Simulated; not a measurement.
# CuSn: uniaxial strain along c

Aim: apply uniaxial strain along c to CuSn from -4 to +2 %, where the lengths of a and b and the atoms relax, the angles are held, and follow energy, stress and any gap.

Program: an electronic-structure code. Level of theory: DFT r2SCAN, scalar-relativistic, plane waves, PAW. These are calculated values, not measurements.

2 further runs of the same task are left out: 2 set aside as unsound or not needed.

## (1) Starting point

The structure is hexagonal, space group P6_3/mmc (No. 194). Conventional cell: a = 4.139 Å, b = 4.139 Å, c = 5.012 Å, α = 90.00°, β = 90.00°, γ = 120.00°. Cu (site symmetry -3m) has 2 Cu at 2.51 Å and 6 Sn at 2.70 Å in its first shell of neighbours. Sn (site symmetry -6m2) has 6 Cu at 2.70 Å in its first shell of neighbours.

Coordinates:

```cif
data_structure
_symmetry_space_group_name_H-M 'P 1'
_symmetry_Int_Tables_number 1
_cell_length_a 4.1387
_cell_length_b 4.1387
_cell_length_c 5.0123
_cell_angle_alpha 90.000
_cell_angle_beta 90.000
_cell_angle_gamma 120.000
_cell_volume 74.35
loop_
_atom_site_label
_atom_site_type_symbol
_atom_site_fract_x
_atom_site_fract_y
_atom_site_fract_z
_atom_site_occupancy
Cu1 Cu 0.00000 0.00000 0.00000 1
Cu2 Cu 0.00000 0.00000 0.50000 1
Sn1 Sn 0.33333 0.66667 0.25000 1
Sn2 Sn 0.66667 0.33333 0.75000 1
```

It is the result of an earlier relaxation at this level (volume 18.59 Å³/atom; gap on the mesh: none (metal)).

The unstrained cell was computed beforehand with the same settings: E(σ→0) = -25339.7158 eV for 4 atoms, gap none (metal).

## (2) At -2.0 %

File input.yaml:

```yaml
crystal:
  lattice:
    - [4.1593480498, 0.0, 0.0]
    - [-2.0796740249, 3.6021010744, 0.0]
    - [0.0, 0.0, 4.9120796008]
  atoms:
    - { symbol: Cu, position: [0.0, 0.0, 0.0] }
    - { symbol: Cu, position: [0.0, 0.0, 0.5] }
    - { symbol: Sn, position: [0.3333333333, 0.6666666667, 0.25] }
    - { symbol: Sn, position: [0.6666666667, 0.3333333333, 0.75] }
basis:
  ecutwfc: 500
kpoints:
  mp_grid: { grid: [12, 12, 10] }
hamiltonian:
  xc: r2scan
scf:
  occupations: { method: gaussian, width: 0.1 }
output:
  forces: true
  stress: true
  eigenvalues: true
relax:
  adjacent_minimum: "off"
  f_tol: 0.008
  max_steps: 40
  cell: { stress_tol: 0.015, fix: [c, angles] }
```

On the command line:

```
$ dft run input.yaml --threads 1 --pin off --max-ram 2560MiB --backend cpu --events-out ev --progress --plain --runs-dir out
```

Log:

```text
Warning: crystal.symmetry: narrowed to the stabiliser of the fixed cell quantities (relax.cell.fix) — unitary ops 24 → 8. The narrowing is safe, since a smaller group never makes results wrong: the run goes on under it, on as many k-points as the starting group would need, or more. Excluded: 16 operations that would move a fixed cell quantity at a test strain (relax.cell.fix fixes c, alpha, beta, gamma). The cell can leave their symmetry as it relaxes.
Warning: RAYON_NUM_THREADS=1 ignored (pool sized by the plan → 1); use --threads N
Engine: dft, x86_64-unknown-linux-gnu
Pseudopotentials: kind: paw
Pseudopotential: Cu, paw, valence charge 19, recommended cutoff 500 eV (meta_gga), Cu.paw
Pseudopotential: Sn, paw, valence charge 14, recommended cutoff 500 eV (meta_gga), Sn.paw
Functional definition: r2SCAN
  parameter k0 = 0.174
  parameter k1 = 0.065
  parameter a1 = 4.9479
  exchange = r2scan_x(k0 = k0, k1 = k1, a1 = a1)
  correlation = r2scan_c
Crystal: 4 atoms, lattice volume = 73.595 Å³
Basis set: ecut = 500 eV, 1859 PW (Γ), exchange–correlation on 128×128×144 points (64 copies of the dense FFT grid, shifted against one another)
Bands: 40, of which v1, the nominal top of the filled ones, is band 33 counted from 1 (32 counted from 0)
Symmetry: 8 space group operations
k-points: 258 of 1440
Non-local potential: Cu, projectors of the file, l = 0: 3, l = 1: 2, l = 2: 3, l = 3: 1
Non-local potential: Sn, projectors of the file, l = 0: 2, l = 1: 2, l = 2: 2, l = 3: 2
PAW form: soft (Blöchl's): semilocal exchange-correlation on the pseudo side does not see the compensation charge
PAW frozen core: Cu, regenerated for the run's functional (the file was generated under x = pbe(κ = 0.804, μ = 0.2195149727645171), c = pbe(β = 0.06672455060314922))
PAW frozen core: Sn, regenerated for the run's functional (the file was generated under x = pbe(κ = 0.804, μ = 0.2195149727645171), c = pbe(β = 0.06672455060314922))
PAW one-centre angular grid: Cu, 590 points (default); XC on 160 Gauss nodes
PAW one-centre angular grid: Sn, 590 points (default); XC on 249 of its mesh's 2787 points in the sphere
Initial density: superposition of atomic densities (neutral atoms: chi_scale 0, normalization atom), corrected by the library's trained network
Initial wavefunctions: pseudopotential atomic-orbital guess
Functional: x = r2scan, c = r2scan; τ floored in thin density (d = 2e-4 eV/Å³)
SCF iter   1: F=—  HF=-25339.728600 eV  |F-HF|=—  |Δ(HF+E_count)|=         —  Δρ=2.69e-2  dr2=3.39e-1  dr2_τ=4.39e-3  ethr=1.77e-3  ⟨swp⟩=6.5  Hψ=40857  notcnv=0  defer=72
preconditioner: auto → LDOS  [metal: Δε(μ)=0.002 eV  Ē_g=16.324 eV  σ=0.100 eV  W_gap=0.01  n_scr=22 (ndim 8)  ℏωp=30.6 eV  f_vac=0.010  D(μ)=1.28/eV (n_scr^D=8)  β→1.0]
SCF iter   2: F=—  HF=-25339.936716 eV  |F-HF|=—  |Δ(HF+E_count)|=   2.08e-1  Δρ=5.27e-2  dr2=1.18e0  dr2_τ=5.59e-3  ethr=5.13e-4  ⟨swp⟩=2.4  Hψ=22348  notcnv=0  defer=516  recentre
preconditioner: auto → Kerker (q_TF=auto, 2.679 Å⁻¹)  [metal: Δε(μ)=0.019 eV  Ē_g=16.009 eV  σ=0.100 eV  W_gap=0.11  n_scr=22 (ndim 8)  ℏωp=30.6 eV  f_vac=0.010  D(μ)=1.26/eV (n_scr^D=8)  β→0.5]
SCF iter   3: F=—  HF=-25339.704885 eV  |F-HF|=—  |Δ(HF+E_count)|=   2.32e-1  Δρ=6.33e-3  dr2=2.67e-2  dr2_τ=1.30e-4  ethr=5.13e-4  ⟨swp⟩=2.0  Hψ=21501  notcnv=0  defer=513
SCF iter   4: F=—  HF=-25339.700878 eV  |F-HF|=—  |Δ(HF+E_count)|=   4.01e-3  Δρ=1.59e-3  dr2=1.43e-3  dr2_τ=3.39e-5  ethr=4.05e-5  ⟨swp⟩=1.9  Hψ=12583  notcnv=0  defer=513
SCF iter   5: F=—  HF=-25339.701000 eV  |F-HF|=—  |Δ(HF+E_count)|=   1.21e-4  Δρ=5.33e-4  dr2=5.00e-4  dr2_τ=1.61e-6  ethr=2.17e-6  ⟨swp⟩=2.0  Hψ=12637  notcnv=0  defer=513
SCF iter   6: F=—  HF=-25339.700947 eV  |F-HF|=—  |Δ(HF+E_count)|=   5.29e-5  Δρ=2.31e-4  dr2=8.00e-5  dr2_τ=3.85e-7  ethr=7.58e-7  ⟨swp⟩=2.3  Hψ=13680  notcnv=0  defer=513
SCF iter   7: F=—  HF=-25339.700936 eV  |F-HF|=—  |Δ(HF+E_count)|=   1.12e-5  Δρ=7.59e-5  dr2=6.05e-6  dr2_τ=2.10e-8  ethr=1.21e-7  ⟨swp⟩=2.1  Hψ=12669  notcnv=0  defer=513
SCF iter   8: F=—  HF=-25339.700936 eV  |F-HF|=—  |Δ(HF+E_count)|=   3.35e-7  Δρ=1.75e-5  dr2=2.06e-7  dr2_τ=2.23e-9  ethr=9.17e-9  ⟨swp⟩=2.0  Hψ=13627  notcnv=0  defer=513
SCF iter   9: F=-25339.700936 eV  HF=-25339.700936 eV  |F-HF|=7.64e-10  |Δ(HF+E_count)|=   6.12e-8  Δρ=2.70e-6  dr2=5.88e-9  dr2_τ=9.39e-11  ethr=1.52e-10  ⟨swp⟩=9.2  Hψ=44100  notcnv=0
SCF 1 converged in 9 iterations: F = -25339.700936 eV  dr2 = 5.88e-9
relax step   1: F+E_penalty+E_count = -25339.70093602 eV  Δ(F+E_penalty+E_count) = +0.000e0 eV  max|allowed force component| = 8.781e-8 eV/Å  Δτ_max = 0.0000 Å  P = +0.939 GPa  Ω = 73.595 Å³  fix = [c, alpha, beta, gamma]  reactions: c +3.333 GPa; gamma -0.000 GPa/rad  (9 SCF iters, dr2 threshold 1.00e-7 eV, accepted)
Crystal: 4 atoms, lattice volume = 73.377 Å³
Initial density: handed on by an earlier stage of this run
Initial wavefunctions: those handed on with the density
iter 1 solved again at ethr=7.62e-7 eV; its pass at ethr=3.10e-3 eV (dr2=5.03e-4 eV) is discarded
SCF iter   1: F=—  HF=-25339.700663 eV  |F-HF|=—  |Δ(HF+E_count)|=         —  Δρ=9.14e-4  dr2=4.12e-4  dr2_τ=2.76e-4  ethr=7.62e-7  ⟨swp⟩=2.0  Hψ=44591  notcnv=0
preconditioner: auto → Kerker (q_TF=auto, 2.681 Å⁻¹)  [metal: Δε(μ)=0.005 eV  Ē_g=16.221 eV  σ=0.100 eV  W_gap=0.03  n_scr=22 (ndim 8)  ℏωp=30.7 eV  f_vac=0.010  D(μ)=1.30/eV (n_scr^D=8)]
SCF iter   2: F=—  HF=-25339.701185 eV  |F-HF|=—  |Δ(HF+E_count)|=   5.22e-4  Δρ=7.40e-4  dr2=1.94e-4  dr2_τ=2.77e-6  ethr=6.24e-7  ⟨swp⟩=2.0  Hψ=18516  notcnv=0
SCF iter   3: F=—  HF=-25339.701123 eV  |F-HF|=—  |Δ(HF+E_count)|=   6.20e-5  Δρ=1.03e-4  dr2=7.29e-6  dr2_τ=7.29e-8  ethr=2.93e-7  ⟨swp⟩=2.0  Hψ=13529  notcnv=0
SCF iter   4: F=—  HF=-25339.701117 eV  |F-HF|=—  |Δ(HF+E_count)|=   6.30e-6  Δρ=4.55e-5  dr2=9.74e-7  dr2_τ=2.97e-8  ethr=1.10e-8  ⟨swp⟩=2.0  Hψ=13633  notcnv=0
SCF iter   5: F=—  HF=-25339.701118 eV  |F-HF|=—  |Δ(HF+E_count)|=   1.64e-6  Δρ=6.73e-5  dr2=1.79e-6  dr2_τ=3.47e-9  ethr=2.52e-10  ⟨swp⟩=6.1  Hψ=47247  notcnv=0
SCF iter   6: F=-25339.701118 eV  HF=-25339.701118 eV  |F-HF|=9.14e-8  |Δ(HF+E_count)|=   9.18e-8  Δρ=1.83e-5  dr2=1.31e-7  dr2_τ=6.70e-10  ethr=2.52e-10  ⟨swp⟩=3.2  Hψ=37350  notcnv=0
SCF 2 converged in 6 iterations: F = -25339.701118 eV  dr2 = 1.31e-7
relax step   2: F+E_penalty+E_count = -25339.70111802 eV  Δ(F+E_penalty+E_count) = -1.820e-4 eV  max|allowed force component| = 7.819e-8 eV/Å  Δτ_max = 0.0000 Å  P = +1.214 GPa  Ω = 73.377 Å³  energy of the carried Pulay correction = +5.261e-5 eV  fix = [c, alpha, beta, gamma]  reactions: c +3.503 GPa; gamma -0.000 GPa/rad  (6 SCF iters, dr2 threshold 1.66e-7 eV, accepted)
Crystal: 4 atoms, lattice volume = 73.423 Å³
iter 1 solved again at ethr=3.95e-8 eV; its pass at ethr=3.10e-3 eV (dr2=2.61e-5 eV) is discarded
SCF iter   1: F=—  HF=-25339.701098 eV  |F-HF|=—  |Δ(HF+E_count)|=         —  Δρ=2.11e-4  dr2=2.15e-5  dr2_τ=1.23e-5  ethr=3.95e-8  ⟨swp⟩=2.0  Hψ=44541  notcnv=0
preconditioner: auto → Kerker (q_TF=auto, 2.680 Å⁻¹)  [metal: Δε(μ)=0.003 eV  Ē_g=16.221 eV  σ=0.100 eV  W_gap=0.02  n_scr=22 (ndim 8)  ℏωp=30.6 eV  f_vac=0.010  D(μ)=1.30/eV (n_scr^D=8)]
SCF iter   2: F=—  HF=-25339.701128 eV  |F-HF|=—  |Δ(HF+E_count)|=   3.04e-5  Δρ=1.67e-4  dr2=1.01e-5  dr2_τ=1.50e-7  ethr=3.26e-8  ⟨swp⟩=2.0  Hψ=18530  notcnv=0
SCF iter   3: F=—  HF=-25339.701117 eV  |F-HF|=—  |Δ(HF+E_count)|=   1.15e-5  Δρ=2.13e-5  dr2=3.16e-7  dr2_τ=3.79e-9  ethr=1.54e-8  ⟨swp⟩=2.0  Hψ=13529  notcnv=0
SCF iter   4: F=—  HF=-25339.701117 eV  |F-HF|=—  |Δ(HF+E_count)|=   1.83e-8  Δρ=8.71e-6  dr2=3.47e-8  dr2_τ=1.11e-9  ethr=4.78e-10  ⟨swp⟩=2.0  Hψ=13613  notcnv=0
SCF iter   5: F=—  HF=-25339.701117 eV  |F-HF|=—  |Δ(HF+E_count)|=   7.28e-8  Δρ=1.46e-5  dr2=8.61e-8  dr2_τ=1.58e-10  ethr=1.82e-11  ⟨swp⟩=5.0  Hψ=37774  notcnv=0
SCF iter   6: F=-25339.701117 eV  HF=-25339.701117 eV  |F-HF|=5.56e-9  |Δ(HF+E_count)|=   6.23e-9  Δρ=4.24e-6  dr2=6.89e-9  dr2_τ=4.60e-11  ethr=1.82e-11  ⟨swp⟩=3.0  Hψ=35525  notcnv=0
SCF 3 converged in 6 iterations: F = -25339.701117 eV  dr2 = 6.89e-9
relax step   3: F+E_penalty+E_count = -25339.70111665 eV  Δ(F+E_penalty+E_count) = +1.375e-6 eV  max|allowed force component| = 3.216e-8 eV/Å  Δτ_max = 0.0000 Å  P = +1.154 GPa  Ω = 73.423 Å³  energy of the carried Pulay correction = +4.146e-5 eV  fix = [c, alpha, beta, gamma]  reactions: c +3.466 GPa; gamma -0.000 GPa/rad  (6 SCF iters, dr2 threshold 1.20e-8 eV, accepted)
Initial wavefunctions: pseudopotential atomic-orbital guess (no wavefunctions were taken with the density)
iter 1 solved again at ethr=5.12e-8 eV; its pass at ethr=3.10e-3 eV (dr2=3.38e-5 eV) is discarded
SCF iter   1: F=—  HF=-25339.701075 eV  |F-HF|=—  |Δ(HF+E_count)|=         —  Δρ=6.54e-6  dr2=1.49e-8  dr2_τ=3.75e-9  ethr=5.12e-8  ⟨swp⟩=3.8  Hψ=68142  notcnv=0
SCF iter   2: F=—  HF=-25339.701077 eV  |F-HF|=—  |Δ(HF+E_count)|=   2.34e-6  Δρ=3.52e-6  dr2=4.29e-9  dr2_τ=4.76e-10  ethr=2.26e-11  ⟨swp⟩=2.5  Hψ=19293  notcnv=0
SCF iter   3: F=—  HF=-25339.701077 eV  |F-HF|=—  |Δ(HF+E_count)|=  4.80e-10  Δρ=1.01e-6  dr2=5.73e-10  dr2_τ=9.69e-12  ethr=6.50e-12  ⟨swp⟩=2.0  Hψ=13916  notcnv=0
SCF iter   4: F=—  HF=-25339.701077 eV  |F-HF|=—  |Δ(HF+E_count)|=  1.24e-10  Δρ=9.55e-7  dr2=3.16e-10  dr2_τ=4.72e-12  ethr=1.00e-12  ⟨swp⟩=2.0  Hψ=18347  notcnv=0
SCF iter   5: F=—  HF=-25339.701077 eV  |F-HF|=—  |Δ(HF+E_count)|=  1.13e-10  Δρ=2.78e-7  dr2=3.80e-11  dr2_τ=6.95e-13  ethr=1.00e-12  ⟨swp⟩=2.0  Hψ=12871  notcnv=0
SCF iter   6: F=—  HF=-25339.701077 eV  |F-HF|=—  |Δ(HF+E_count)|=  2.18e-11  Δρ=7.98e-8  dr2=5.36e-12  dr2_τ=1.18e-13  ethr=1.00e-12  ⟨swp⟩=1.0  Hψ=10320  notcnv=0
SCF iter   7: F=-25339.701077 eV  HF=-25339.701077 eV  |F-HF|=1.46e-11  |Δ(HF+E_count)|=  3.64e-12  Δρ=1.66e-8  dr2=2.43e-13  dr2_τ=1.17e-14  ethr=1.00e-12  ⟨swp⟩=5.1  Hψ=39967  notcnv=0
SCF 4 converged in 7 iterations: F = -25339.701077 eV  dr2 = 2.43e-13
relax step   4: F+E_penalty+E_count = -25339.70107725 eV  Δ(F+E_penalty+E_count) = +3.939e-5 eV  max|allowed force component| = 3.218e-8 eV/Å  Δτ_max = 0.0000 Å  P = +1.154 GPa  Ω = 73.423 Å³  fix = [c, alpha, beta, gamma]  reactions: c +3.466 GPa; gamma -0.000 GPa/rad  stress off target by 1.99e-3 GPa on what of the cell is left free  SCF on the basis re-selected at this cell (its energy is not comparable with the rows above)  (7 SCF iters)
basis re-selected at this cell: Δ(F+E_penalty+E_count) = +3.939e-5 eV, ΔP = -0.001 GPa vs the last step (what re-selecting the basis moved, of the pressure what is left beyond the Pulay correction that the steps carried, after the strain that the cell walked since its last selection, with what the two solves' SCF thresholds leave and, on support functions, any second-order correction that the steps lacked; it is no measure of the basis error at this ecutwfc). This SCF's stress stands 1.99e-3 GPa from its target on what of the cell is left free (relax.cell.stress_tol is 1.50e-2 GPa) and its largest allowed force component is 3.22e-8 eV/Å (relax.f_tol is 8.00e-3 eV/Å): within both
SCF converged after 7 iterations
Free energy (F): -25339.701077 eV
Harris-Foulkes:  -25339.701077 eV  (|F-HF|=1.46e-11)
Internal energy: -25339.694553 eV  (E = F + TS)
E sigma→0 (E₀):  -25339.697815 eV
Entropy (-TS):   -0.006524 eV (-1.631 meV/atom)
Fermi energy:    13.529350 eV
--- Per-component energies (eV) ---
  E_band       = -1019.342238
  E_kinetic    = 974.512220
  E_local      = -11624.902792  (includes V_loc(G=0)·N_el)
  E_nonlocal   = 724.374033
  E_hartree    = 5524.074442
  E_xc         = -917.155694
  E_vxc        = -459.492825  (∫ρ·V_xc dr)
  E_paw        = -11677.183845  (= ΣΔE_a)
  E_vpaw       = -1713.548608  (= ΣTr[D̂ρ^β])
  E_aug_tail   = 0.000293  (compensation charges beyond the density's cutoff)
  E_vtau       = 31.566564  (kinetic-family band-sum trace: ∫τ·v_τ [+ j·A + Jᵃ·Aᵃ] dr)
  E_ewald      = -8344.281635
  E_core_change = 0.868424  (= ΣΔE_core)
  E_smearing   = -0.006524  (= −TS)
  E_closure    = 0.000000  (closes the sum)
  Σ components = -25339.701077   (vs F -25339.701077, Δ=0.00e0)
--- Forces (eV/Å), atoms counted from 1 ---
  atom   1  Cu     0.00000000     0.00000000     0.00000000
  atom   2  Cu     0.00000000     0.00000000     0.00000000
  atom   3  Sn    -0.00000003     0.00000002     0.00000000
  atom   4  Sn     0.00000003    -0.00000002     0.00000000
  max |Σ_I F_I| component: 0.00e0 eV/Å
--- Stress (GPa, compression-positive) ---
       -0.001991       0.000000       0.000000
        0.000000      -0.001991       0.000000
        0.000000       0.000000       3.465797
  P = ⅓ Tr σ = 1.1539 GPa (11.539 kbar)
--- Band table (eV; the first three rows and the last of 258) ---
  k-point 0: bands = ["-103.6279", "-103.6198", "-59.4611", "-59.4603", "-59.4603", "-59.4519", "-59.4519", "-59.3698", "-8.7232", "-8.7232", "-8.6902", "-8.6411", "-8.6411", "-8.6339", "-8.6339", "-8.6234", "-8.5924", "-8.5924", "1.8061", "7.8536", "8.2323", "8.8643", "8.9191", "8.9191", "9.5045", "9.5045", "10.0347", "10.0347", "10.6276", "10.6276", "12.2512", "14.4933", "14.4933", "15.7489", "15.7489", "17.1821", "17.6711", "19.8901", "21.3811", "21.3811"]
  k-point 1: bands = ["-103.6277", "-103.6200", "-59.4601", "-59.4601", "-59.4589", "-59.4521", "-59.4521", "-59.3721", "-8.7235", "-8.7235", "-8.6883", "-8.6405", "-8.6405", "-8.6375", "-8.6375", "-8.6247", "-8.5892", "-8.5892", "1.8737", "6.9822", "8.9055", "8.9459", "8.9459", "9.0204", "9.5242", "9.5242", "10.0126", "10.0126", "10.5775", "10.5775", "12.3661", "14.5798", "14.5798", "15.7716", "15.7716", "17.2706", "17.6935", "19.6225", "21.0219", "21.0219"]
  k-point 2: bands = ["-103.6272", "-103.6205", "-59.4595", "-59.4595", "-59.4527", "-59.4527", "-59.4524", "-59.3786", "-8.7234", "-8.7234", "-8.6828", "-8.6554", "-8.6554", "-8.6286", "-8.6280", "-8.6280", "-8.5844", "-8.5844", "2.0762", "5.9738", "9.0244", "9.0244", "9.0253", "9.5817", "9.5817", "9.6865", "9.9456", "9.9456", "10.4453", "10.4453", "12.8009", "14.8180", "14.8180", "15.8316", "15.8316", "17.5304", "17.7393", "18.9836", "20.3452", "20.3452"]
  k-point 257: bands = ["-103.6239", "-103.6239", "-59.4562", "-59.4562", "-59.4561", "-59.4561", "-59.4155", "-59.4155", "-8.6920", "-8.6920", "-8.6755", "-8.6755", "-8.6479", "-8.6479", "-8.6117", "-8.6117", "-8.5981", "-8.5981", "5.5049", "5.5049", "7.6825", "7.6825", "9.4987", "9.4987", "9.6899", "9.6899", "10.0168", "10.0168", "10.0810", "10.0810", "10.3679", "10.3679", "13.7246", "13.7246", "15.3201", "15.3201", "20.8709", "20.8709", "22.9373", "22.9373"]
--- Relaxed structure (3 steps of the walk, 3 accepted, 1 SCFs on fresh bases) ---
  F+E_penalty+E_count = -25339.70107725 eV   max|allowed force component| = 3.218e-8 eV/Å   (the final SCF, on the basis selected at the relaxed cell)
  cell:  # Å, volume = 73.4231 Å³
    - [4.154496369112563, -4.990373808984934e-19, 0.0]
    - [-2.0772481845562814, 3.597899395581692, 0.0]
    - [0.0, 0.0, 4.9120796008]
  atoms:
    - { symbol: Cu, position: [-2.2757745649348756e-25, -5.740959201906721e-26, 0.0] }
    - { symbol: Cu, position: [-2.275774565001709e-25, -5.740959203243389e-26, 0.4999999999999999] }
    - { symbol: Sn, position: [0.333333334271523, 0.666666665728477, 0.24999999999999994] }
    - { symbol: Sn, position: [0.666666665728477, 0.333333334271523, 0.7499999999999999] }
```

Wall time 11 min (1 thread of AMD EPYC (Zen 3), shared host); peak memory 1.1 GiB.

The steps of the relaxation:

| step | energy from step 1 (eV/cell) | largest force component (eV/Å) | pressure (GPa) | volume (Å³) |
| --- | --- | --- | --- | --- |
| 1 | 0.0000 | 0.0000 | 0.94 | 73.59 |
| 2 | -0.0002 | 0.0000 | 1.21 | 73.38 |
| 3 | -0.0002 | 0.0000 | 1.15 | 73.42 |
| 4 | -0.0001 | 0.0000 | 1.15 | 73.42 |

Step 1 is the start. Step 4 repeats the geometry before it on a plane-wave basis chosen anew for that cell, so its energy need not be comparable with the rows above.

|  | before | after | change |
| --- | --- | --- | --- |
| a (Å) | 4.159 | 4.154 | -0.1 % |
| b (Å) | 4.159 | 4.154 | -0.1 % |
| c (Å) | 4.912 | 4.912 | 0.0 % |
| volume (Å³/atom) | 18.40 | 18.36 | -0.2 % |
| shortest distance (Å) | 2.456 | 2.456 | 0.0 % |
| space group (0.01 Å) | P6_3/mmc | P6_3/mmc | same |

The free axes start from a guess of their response, and the strained ones are held. Atoms start from the nearest strain of the same sign that is done.

## (3) Strain +2.0 %

input.yaml: that of step 2 with these lines changed.

```diff
@@ -2,5 +2,5 @@
   lattice:
-    - [4.1593480498, 0.0, 0.0]
-    - [-2.0796740249, 3.6021010744, 0.0]
-    - [0.0, 0.0, 4.9120796008]
+    - [4.1179615021, 0.0, 0.0]
+    - [-2.058980751, 3.5662592726, 0.0]
+    - [0.0, 0.0, 5.1125726458]
   atoms:
```

On the command line:

```
$ dft run input.yaml --threads 1 --pin off --max-ram 2560MiB --backend cpu --events-out ev --progress --plain --runs-dir out
```

Log (excerpt; [...] marks lines left out):

```text
Warning: crystal.symmetry: narrowed to the stabiliser of the fixed cell quantities (relax.cell.fix) — unitary ops 24 → 8. The narrowing is safe, since a smaller group never makes results wrong: the run goes on under it, on as many k-points as the starting group would need, or more. [...]
Warning: RAYON_NUM_THREADS=1 ignored (pool sized by the plan → 1); use --threads N
[...]
[... 4 set-up lines as earlier in the session ...]
[...]
Crystal: 4 atoms, lattice volume = 75.082 Å³
Basis set: ecut = 500 eV, 1873 PW (Γ), exchange–correlation on 128×128×160 points (64 copies of the dense FFT grid, shifted against one another)
Bands: 40, of which v1, the nominal top of the filled ones, is band 33 counted from 1 (32 counted from 0)
[... 1 set-up line as earlier in the session ...]
k-points: 258 of 1440
[...]
Fermi energy:    13.149533 eV
[...]
--- Forces (eV/Å), atoms counted from 1 ---
  atom   1  Cu    -0.00000000     0.00000000     0.00000000
  atom   2  Cu    -0.00000000     0.00000000     0.00000000
  atom   3  Sn    -0.00000000     0.00000000     0.00000000
  atom   4  Sn     0.00000000    -0.00000000    -0.00000000
[...]
--- Stress (GPa, compression-positive) ---
        0.000552       0.000000      -0.000000
        0.000000       0.000552       0.000000
       -0.000000       0.000000      -2.561008
  P = ⅓ Tr σ = -0.8533 GPa (-8.533 kbar)
--- Band table (eV; the first three rows and the last of 258) ---
[...]
--- Relaxed structure (1 steps of the walk, 1 accepted, 1 SCFs on fresh bases) ---
  F+E_penalty+E_count = -25339.70785729 eV   max|allowed force component| = 3.391e-10 eV/Å   (the final SCF, on the basis selected at the relaxed cell)
  cell:  # Å, volume = 75.0818 Å³
    - [4.117961502085609, -2.8867684858506007e-11, 0.0]
    - [-2.058980751017805, 3.5662592726268967, 0.0]
    - [0.0, 0.0, 5.1125726458]
  atoms:
    - { symbol: Cu, position: [0.0, 0.0, 0.0] }
    - { symbol: Cu, position: [0.0, 0.0, 0.5] }
    - { symbol: Sn, position: [0.33333333333333326, 0.6666666666666667, 0.25] }
    - { symbol: Sn, position: [0.6666666666666667, 0.3333333333333333, 0.75] }
```

Run time: 5.9 min. Hardware: 1 thread of AMD EPYC (Zen 3), shared host; peak memory 1.1 GiB.

The steps of the relaxation:

```
step  E - E(step 1) (eV/cell)  largest force component (eV/Å)  pressure (GPa)  volume (Å³)
   1                   0.0000                          0.0000           -0.85        75.08
   2                   0.0000                          0.0000           -0.85        75.08
```

Step 1 is the start. Step 2 repeats the geometry before it on a plane-wave basis chosen anew for that cell, so its energy need not be comparable with the rows above.

|  | before | after | change |
| --- | --- | --- | --- |
| a (Å) | 4.118 | 4.118 | 0.0 % |
| b (Å) | 4.118 | 4.118 | 0.0 % |
| c (Å) | 5.113 | 5.113 | 0.0 % |
| volume (Å³/atom) | 18.77 | 18.77 | 0.0 % |
| shortest distance (Å) | 2.556 | 2.556 | 0.0 % |
| space group (0.01 Å) | P6_3/mmc | P6_3/mmc | same |

(Part 1 of 2 ends here.)
